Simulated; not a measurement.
**Molecular dynamics of Li3Si4O10, charge -1**

The input (input.yaml):

```yaml
accuracy: low
crystal:
  lattice:
    - [2.924332, -7.379866, 0.0]
    - [2.924332, 7.379866, 0.0]
    - [0.0, 0.0, 4.817173]
  atoms:
    - { symbol: Li, position: [0.2084977, 0.0941469, 0.0945324] }
    - { symbol: Li, position: [0.7915023, 0.9058531, 0.0945324] }
    - { symbol: Li, position: [0.9058531, 0.7915023, 0.5945324] }
    - { symbol: Si, position: [0.1967418, 0.4918831, 0.0945814] }
    - { symbol: Si, position: [0.8032582, 0.5081169, 0.0945814] }
    - { symbol: Si, position: [0.5081169, 0.8032582, 0.5945814] }
    - { symbol: Si, position: [0.4918831, 0.1967418, 0.5945814] }
    - { symbol: O, position: [0.7608661, 0.9026704, 0.4979839] }
    - { symbol: O, position: [0.9026704, 0.7608661, 0.9979839] }
    - { symbol: O, position: [0.5, 0.0, 0.5363575] }
    - { symbol: O, position: [0.2391339, 0.0973296, 0.4979839] }
    - { symbol: O, position: [0.0, 0.5, 0.0363575] }
    - { symbol: O, position: [0.542697, 0.2679074, 0.9310563] }
    - { symbol: O, position: [0.2679074, 0.542697, 0.4310562] }
    - { symbol: O, position: [0.7320926, 0.457303, 0.4310562] }
    - { symbol: O, position: [0.457303, 0.7320926, 0.9310563] }
    - { symbol: O, position: [0.0973296, 0.2391339, 0.9979839] }
total_charge: -1
basis:
  ecutwfc: 200.0
kpoints:
  mp_grid: { grid: [2, 2, 2] }
hamiltonian:
  xc: pbe
scf:
  occupations: { method: fermi_dirac, width: 0.05 }
  lower_state_search: "off"
  max_iter: 71
md:
  timestep: 1
  n_steps: 200
  ensemble: nve
  temperature: 3000.0
  initial_velocities: maxwell_boltzmann
  seed: 953943
```

Launched with:

```bash
$ dft run input.yaml --threads 1 --pin off --max-ram 3072MiB --backend cpu --events-out ev --progress --plain --runs-dir out
```

It starts from an unrelaxed structure (largest force component 1.93 eV/Å).

Output, in part (step lines):

```
md step     0: t =     0.00 fs  T =  3000.0 K  F+E_penalty+E_count = -8778.64730427 eV  E_kin = 6.204480 eV  conserved = -8772.44282432 eV  (11 SCF iters)
md step     1: t =     1.00 fs  T =  2906.4 K  F+E_penalty+E_count = -8778.45314712 eV  E_kin = 6.010856 eV  conserved = -8772.44229116 eV  (9 SCF iters)
md step     2: t =     2.00 fs  T =  2765.8 K  F+E_penalty+E_count = -8778.16161396 eV  E_kin = 5.720102 eV  conserved = -8772.44151207 eV  (8 SCF iters)
md step     3: t =     3.00 fs  T =  2584.6 K  F+E_penalty+E_count = -8777.78585891 eV  E_kin = 5.345457 eV  conserved = -8772.44040223 eV  (8 SCF iters)
md step     4: t =     4.00 fs  T =  2372.2 K  F+E_penalty+E_count = -8777.34490781 eV  E_kin = 4.906044 eV  conserved = -8772.43886429 eV  (8 SCF iters)
md step     5: t =     5.00 fs  T =  2141.0 K  F+E_penalty+E_count = -8776.86473395 eV  E_kin = 4.427856 eV  conserved = -8772.43687832 eV  (5 SCF iters)
md step     6: t =     6.00 fs  T =  1906.7 K  F+E_penalty+E_count = -8776.37806291 eV  E_kin = 3.943463 eV  conserved = -8772.43459997 eV  (4 SCF iters)
md step     7: t =     7.00 fs  T =  1687.1 K  F+E_penalty+E_count = -8775.92165722 eV  E_kin = 3.489275 eV  conserved = -8772.43238259 eV  (4 SCF iters)
[... lines left out ...]
md step   199: t =   199.00 fs  T =  2073.5 K  F+E_penalty+E_count = -8776.72625953 eV  E_kin = 4.288244 eV  conserved = -8772.43801525 eV  (4 SCF iters)
md step   200: t =   200.00 fs  T =  2110.1 K  F+E_penalty+E_count = -8776.80297051 eV  E_kin = 4.364022 eV  conserved = -8772.43894815 eV  (8 SCF iters)
```

The steps, from the saved trajectory:

```tsv
time (fs)	T (K)	potential energy less start (eV)	conserved less start (meV/atom)
0.0	3000	0.000	0.00
6.0	1907	2.269	0.48
12.0	1210	3.712	0.58
18.0	1370	3.375	0.26
24.0	1130	3.875	0.46
30.0	1402	3.310	0.35
36.0	1727	2.636	0.13
42.0	1266	3.596	0.61
48.0	1528	3.048	0.23
54.0	1595	2.912	0.41
60.0	1691	2.714	0.40
66.0	2065	1.938	0.24
72.0	1925	2.228	0.28
78.0	1353	3.414	0.47
84.0	1197	3.737	0.51
90.0	1497	3.114	0.32
96.0	1588	2.927	0.35
102.0	1599	2.905	0.47
108.0	1881	2.320	0.29
114.0	1693	2.709	0.33
120.0	1286	3.553	0.52
126.0	1310	3.503	0.41
132.0	1384	3.347	0.33
138.0	1336	3.449	0.52
144.0	1555	2.993	0.30
150.0	1486	3.139	0.41
156.0	1492	3.127	0.48
162.0	1822	2.442	0.34
168.0	1976	2.123	0.30
174.0	1926	2.230	0.49
180.0	2044	1.982	0.27
186.0	1766	2.559	0.48
192.0	1713	2.669	0.48
198.0	2020	2.032	0.34
```

The run went to its last step. The conserved energy stayed within 0.77 meV per atom of its start (net change 0.23 meV per atom), so the integration is sound. Over the second half the temperature averaged 0.55 of the 3000 K drawn at the start: a run that starts near a minimum puts about half its kinetic energy into the potential. A run of 0.2 ps of so small a system gives no equilibrium averages. The plane-wave cutoff is below what these datasets need, so energies and pressures aren't converged. Limits of this set-up: coarse k mesh, low accuracy level, charged cell in a uniform background, uncorrected.

Mean squared displacements from the first frame to the last, about the centre of mass: Li 0.17 Å², Si 0.06 Å², O 0.22 Å².

Last frame:

```xyz
17
Lattice="2.9243 -7.3799 0.0000 2.9243 7.3799 0.0000 0.0000 0.0000 4.8172" Properties=species:S:1:pos:R:3
Li 1.181 -0.508 0.813
Li 4.866 0.874 0.141
Li 4.850 -0.642 2.968
Si 1.886 2.376 0.656
Si 3.861 -2.134 0.355
Si 3.709 2.079 2.853
Si 2.109 -2.445 2.676
O 4.637 0.992 2.187
O 4.942 -1.000 4.857
O 1.838 -3.992 2.851
O 1.000 -1.319 2.265
O 1.491 3.725 -0.136
O 2.376 -2.026 4.478
O 2.529 2.955 2.053
O 3.668 -2.363 2.012
O 3.143 1.825 4.395
O 0.888 1.172 5.445
```

Run time: 2.8 min on 1 thread of AMD EPYC 9R14 (Zen 4) (shared host), peak memory 0.44 GiB.
